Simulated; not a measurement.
**Zr: response to strain**

Aim: deform Zr (equal xx and yy strain of +2 %) and compute stress, forces and field gradients with LAPW, PAW and all-electron datasets made for the crystal.

Method: DFT LDA, scalar-relativistic.

## Step 1: The system as given

Symmetry: Im-3m, No. 229, cubic system. The conventional cell has a = 3.620 Å, b = 3.620 Å, c = 3.620 Å, α = 90.00°, β = 90.00°, γ = 90.00°. Zr (site symmetry m-3m) is surrounded by 8 Zr at 3.14 Å.

As a file:

```
Zr
1.0
    -1.81000    1.81000    1.81000
     1.81000   -1.81000    1.81000
     1.81000    1.81000   -1.81000
Zr
1
Cartesian
  0.0000 0.0000 0.0000
```

## Step 2: The deformed structure

Space group Im-3m before, I4/mmm after.

## Step 3: All-electron LAPW

The input, input.yaml:

```yaml
crystal:
  lattice:
    - [-1.8462, 1.8462, 1.81]
    - [1.8462, -1.8462, 1.81]
    - [1.8462, 1.8462, -1.81]
  atoms:
    - { symbol: Zr, position: [0.0, 0.0, 0.0] }
kpoints:
  mp_grid: { grid: [16, 16, 16] }
  band_path:
    path:
      - [0.0, 0.0, 0.0]
      - [0.0, 0.0, 0.5]
      - [-0.5, 0.5, 0.5]
      - [0.0, 0.0, 0.0]
      - [0.4902921953, 0.4902921953, -0.4902921953]
      - [-0.4902921953, 0.5097078047, 0.4902921953]
      - [-0.5, 0.5, 0.5]
      - [0.0, 0.0, 0.5]
      - [0.25, 0.25, 0.25]
    npoints: 5
scf:
  occupations: { method: fermi_dirac, width: 0.03 }
hamiltonian:
  xc: lda
  pseudopotentials: { kind: all_electron, lapw: { basis_error: 0.0005 } }
output:
  forces: true
  stress: true
  eigenvalues: true
```

The run is started by

```sh
$ dft run input.yaml --threads 1 --pin off --max-ram 3072MiB --backend cpu --events-out ev --progress --plain --runs-dir out
```

Log, cut to the lines that bear on the results:

```text
LAPW: plane waves up to 6.991 Å⁻¹, error target 5.0e-4 eV per atom; small_component_spin mean_spin; Zr in spheres of 1.588 Å, 22 of its electrons in bands, Dirac shells []
[...]
Pseudopotentials: kind: all_electron
Pseudopotential: Zr, LAPW, valence charge 22, Koelling and Harmon's equation, gaussian nucleus
Functional definition: SPW92
[...]
Crystal: 1 atoms, lattice volume = 24.677 Å³
Basis set: ecut = 186.20555131057355 eV, 141 PW (Γ), exchange–correlation at level 2
Bands: 15, of which v1, the nominal top of the filled ones, is band 11 counted from 1 (10 counted from 0)
Symmetry: 16 space group operations
Space group: I4/mmm (ITA 139), of the structure as read, at distance tolerance 2.9e-5 Å
k-points: 349 of 4096
[...]
SCF iter   1: F=—  HF=-97820.750185 eV  |F-HF|=—  |Δ(HF+E_count)|=         —  Δρ=1.32e-2  dr2=3.97e-2  ethr=1.78e-4  ⟨swp⟩=2.9  Hψ=36169  notcnv=0
[...]
SCF iter   7: F=-97820.677760 eV  HF=-97820.677760 eV  |F-HF|=3.49e-10  |Δ(HF+E_count)|=   6.44e-8  Δρ=8.22e-6  dr2=1.14e-8  ethr=6.85e-9  ⟨swp⟩=2.0  Hψ=15447  notcnv=0
[...]
NSCF: frozen V_eff on 41 k-points
SCF converged after 7 iterations
Free energy (F): -97820.677760 eV
[...]
E sigma→0 (E₀):  -97820.674652 eV
Entropy (-TS):   -0.006216 eV (-6.216 meV/atom)
Fermi energy:    14.218461 eV
[...]
--- Forces (eV/Å), atoms counted from 1 ---
  atom   1  Zr     0.00000000     0.00000000     0.00000000
[...]
--- Stress (GPa, compression-positive) ---
      -11.795936      -0.000000       0.000000
       -0.000000     -11.795936      -0.000000
        0.000000      -0.000000     -12.336907
  P = ⅓ Tr σ = -11.9763 GPa (-119.763 kbar)
--- Band table (eV; the first three rows and the last of 349) ---
  k-point 0: bands = ["-154.4791", "-154.4779", "-154.4758", "-154.4758", "-154.4736", "-34.2638", "-11.8929", "-11.8924", "-11.8924", "8.9516", "15.1425", "15.3224", "15.3224", "17.4670", "17.7108"]
[...]
```

Run time: 24 s. Hardware: 1 thread of Arm Neoverse V2, shared host; peak memory 0.45 GiB.

Result: pressure -11.98 GPa; no gap.

## Step 4: Frozen-core PAW

The input, input.yaml:

```yaml
crystal:
  lattice:
    - [-1.8462, 1.8462, 1.81]
    - [1.8462, -1.8462, 1.81]
    - [1.8462, 1.8462, -1.81]
  atoms:
    - { symbol: Zr, position: [0.0, 0.0, 0.0] }
kpoints:
  mp_grid: { grid: [16, 16, 16] }
scf:
  occupations: { method: fermi_dirac, width: 0.03 }
hamiltonian:
  xc: lda
  pseudopotentials: { kind: paw }
output:
  forces: true
  stress: true
  eigenvalues: true
  efg: { contact_densities: true }
```

The run is started by

```sh
$ dft run input.yaml --threads 1 --pin off --max-ram 3072MiB --backend cpu --events-out ev --progress --plain --runs-dir out
```

Log, cut to the lines that bear on the results:

```text
Zr: output.efg is read without spin–orbit coupling, which moves field gradients at and beside such atoms by some per cent and up to a factor of two; PAW files take it under magnetization.noncollinear and magnetization.spin_orbit
[...]
Pseudopotentials: kind: paw
Pseudopotential: Zr, paw, valence charge 12, recommended cutoff 420 eV (normal)
Functional definition: SPW92
[...]
Crystal: 1 atoms, lattice volume = 24.677 Å³
Basis set: ecut = 420 eV, 475 PW (Γ)
Bands: 10, of which v1, the nominal top of the filled ones, is band 6 counted from 1 (5 counted from 0)
Symmetry: 16 space group operations
Space group: I4/mmm (ITA 139), of the structure as read, at distance tolerance 2.9e-5 Å
k-points: 349 of 4096
[...]
SCF iter   1: F=—  HF=-4077.272692 eV  |F-HF|=—  |Δ(HF+E_count)|=         —  Δρ=5.64e-3  dr2=5.22e-3  ethr=1.77e-3  ⟨swp⟩=5.2  Hψ=19731  notcnv=0
[...]
SCF converged after 6 iterations
Free energy (F): -4077.271362 eV
[...]
E sigma→0 (E₀):  -4077.268255 eV
Entropy (-TS):   -0.006214 eV (-6.214 meV/atom)
Fermi energy:    12.548056 eV
[...]
--- Forces (eV/Å), atoms counted from 1 ---
  atom   1  Zr     0.00000000     0.00000000     0.00000000
[...]
--- Stress (GPa, compression-positive) ---
      -11.814285       0.000000      -0.000000
        0.000000     -11.814285      -0.000000
        0.000000       0.000000     -12.354412
  P = ⅓ Tr σ = -11.9943 GPa (-119.943 kbar)
--- PAW observables at the nuclei: V_zz in 10²¹ V/m², potentials from the cell's mean, atoms counted from 1 ---
  atom   1  Zr V_zz =    +0.160463   η = 0.0000   by run symmetry: allowed
            electrostatic potential = -5927.275267 V   contact ρ = 488388.880106 e/Å³
--- Band table (eV; the first three rows and the last of 349) ---
  k-point 0: bands = ["-35.9421", "-13.5697", "-13.5692", "-13.5692", "7.2813", "13.4722", "13.6521", "13.6521", "15.7959", "16.0396"]
[...]
```

Wall time 5.5 s (1 thread of Arm Neoverse V2, shared host); peak memory 0.39 GiB.

This run gives: pressure -11.99 GPa; no gap; Vzz Zr 0.16 (η = 0.00) (10²¹ V/m²).

## Step 5: All-electron PAW on datasets made for the crystal

input.yaml: that of step 4 with these lines changed.

```diff
@@ -13,3 +13,3 @@
   xc: lda
-  pseudopotentials: { kind: paw }
+  pseudopotentials: { kind: all_electron, datasets: crystal }
 output:
```

The run is started by

```sh
$ dft run input.yaml --threads 1 --pin off --max-ram 3072MiB --backend cpu --events-out ev --progress --plain --runs-dir out
```

Log, cut to the lines that bear on the results:

```text
[...]
band count auto-derived: 11 (N_el = 12.0; filled up to band 6; 10 by the electrons, moments and atoms)
Zr: output.efg is read without spin–orbit coupling, which moves field gradients at and beside such atoms by some per cent and up to a factor of two; PAW files take it under magnetization.noncollinear and magnetization.spin_orbit
[...]
Pseudopotentials: kind: all_electron
Pseudopotential: Zr, paw, valence charge 12, recommended cutoff 220 eV (normal), Koelling and Harmon's equation, gaussian nucleus
Functional definition: SPW92
[...]
Crystal: 1 atoms, lattice volume = 24.677 Å³
Basis set: ecut = 220 eV, 177 PW (Γ)
Bands: 11, of which v1, the nominal top of the filled ones, is band 6 counted from 1 (5 counted from 0)
Symmetry: 16 space group operations
Space group: I4/mmm (ITA 139), of the structure as read, at distance tolerance 2.9e-5 Å
k-points: 349 of 4096
[...]
In the spheres:  the bands' charges fall short by 4.2e-6 e at most (sound up to 1e-3)
Fermi energy:    14.218476 eV
[...]
  The terms above E_closure are by the made datasets' own strengths, without shells solved beside the bands.
--- Forces (eV/Å), atoms counted from 1 ---
  atom   1  Zr    -0.00000000    -0.00000000    -0.00000000
[...]
--- Stress (GPa, compression-positive) ---
      -11.795728       0.000000       0.000000
        0.000000     -11.795728       0.000000
        0.000000       0.000000     -12.336704
  P = ⅓ Tr σ = -11.9761 GPa (-119.761 kbar)
--- PAW observables at the nuclei: V_zz in 10²¹ V/m², potentials from the cell's mean, atoms counted from 1 ---
  atom   1  Zr V_zz =    +0.160337   η = 0.0000   by run symmetry: allowed
            electrostatic potential = -5923.215692 V   contact ρ = 488445.832734 e/Å³
--- Band table (eV; the first three rows and the last of 349) ---
  k-point 0: bands = ["-34.2636", "-11.8928", "-11.8923", "-11.8923", "8.9516", "15.1425", "15.3225", "15.3225", "17.4671"]
[...]
```

Wall time 12 s (1 thread of Arm Neoverse V2, shared host); peak memory 0.41 GiB.

In short: pressure -11.98 GPa; no gap; Vzz Zr 0.16 (η = 0.00) (10²¹ V/m²).

## Step 6: Stress and forces compared

Stress (GPa, compression positive):

```
          method      xx      yy      zz    yz    xz    xy
            LAPW  -11.80  -11.80  -12.34  0.00  0.00  0.00
             PAW  -11.81  -11.81  -12.35  0.00  0.00  0.00
crystal datasets  -11.80  -11.80  -12.34  0.00  0.00  0.00
```

```
          method  pressure (GPa)  Vzz Zr (10²¹ V/m²)  SCF cycles, all passes
            LAPW          -11.98                   –                       7
             PAW          -11.99                0.16                       6
crystal datasets          -11.98                0.16                       7
```

## Step 7: Summary of results

```
                                 quantity                                                 value
                                 pressure  LAPW -11.98, PAW -11.99, crystal datasets -11.98 GPa
largest shear or deviatoric stress (LAPW)                                              0.36 GPa
```

What this shows: The largest part of the stress beyond the pressure is 0.36 GPa in size, in the zz component. No run of the undeformed cell stands beside it, so the pressure holds what the given cell had before the change. PAW: stress within 0.02 GPa of LAPW. Crystal datasets: stress within 0.01 GPa of LAPW.
